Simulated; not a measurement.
# ScCr2: the cost of one run

Computed with an electronic-structure code (DFT PBE, scalar-relativistic, plane waves, PAW, unless a step's input says otherwise).

## (1) The structure to begin with

Symmetry: I4/mmm, No. 139, tetragonal system. The conventional cell has a = 3.537 Å, b = 3.537 Å, c = 8.225 Å, α = 90.00°, β = 90.00°, γ = 90.00°. Sc (site symmetry 4/mmm) is surrounded by 10 Cr at 2.56 to 2.94 Å. Cr (site symmetry 4mm) is surrounded by 5 Sc at 2.56 to 2.94 Å and 4 Cr at 2.70 Å.

As a file:

```cif
data_structure
_symmetry_space_group_name_H-M 'I4/mmm'
_symmetry_Int_Tables_number 139
_cell_length_a 3.5366
_cell_length_b 3.5366
_cell_length_c 8.2246
_cell_angle_alpha 90.000
_cell_angle_beta 90.000
_cell_angle_gamma 90.000
_cell_volume 102.87
loop_
_atom_site_label
_atom_site_type_symbol
_atom_site_symmetry_multiplicity
_atom_site_Wyckoff_symbol
_atom_site_fract_x
_atom_site_fract_y
_atom_site_fract_z
_atom_site_occupancy
Sc1 Sc 2 a 0.00000 0.00000 0.00000 1
Cr1 Cr 4 e 0.50000 0.50000 0.18855 1
```


## (2) One element swapped, cell strained: Cu → Cr, first probe


The input, input.yaml:

```yaml
crystal:
  lattice:
    - [-1.7682761472, 1.7682761472, 4.112278585]
    - [1.7682761472, -1.7682761472, 4.112278585]
    - [1.7682761472, 1.7682761472, -4.112278585]
  atoms:
    - { symbol: Sc, position: [0.0, 0.0, 0.0] }
    - { symbol: Cr, position: [0.6885547447, 0.6885547447, 0.0], spin: 3.0 }
    - { symbol: Cr, position: [0.3114452553, 0.3114452553, 0.0], spin: 3.0 }
basis:
  ecutwfc: 420
kpoints:
  mp_grid: { grid: [8, 8, 8] }
hamiltonian:
  xc: pbe
scf:
  occupations: { method: gaussian, width: 0.1 }
  lower_state_search: "off"
output:
  forces: true
  stress: true
  eigenvalues: true
  populations: true
magnetization:
  spin_polarized: true
```

**Question.** How long does this run take on 1 thread of an x86-64 CPU, shared host, and how much memory does it need?

About 11 s, with a peak of 0.47 GiB.
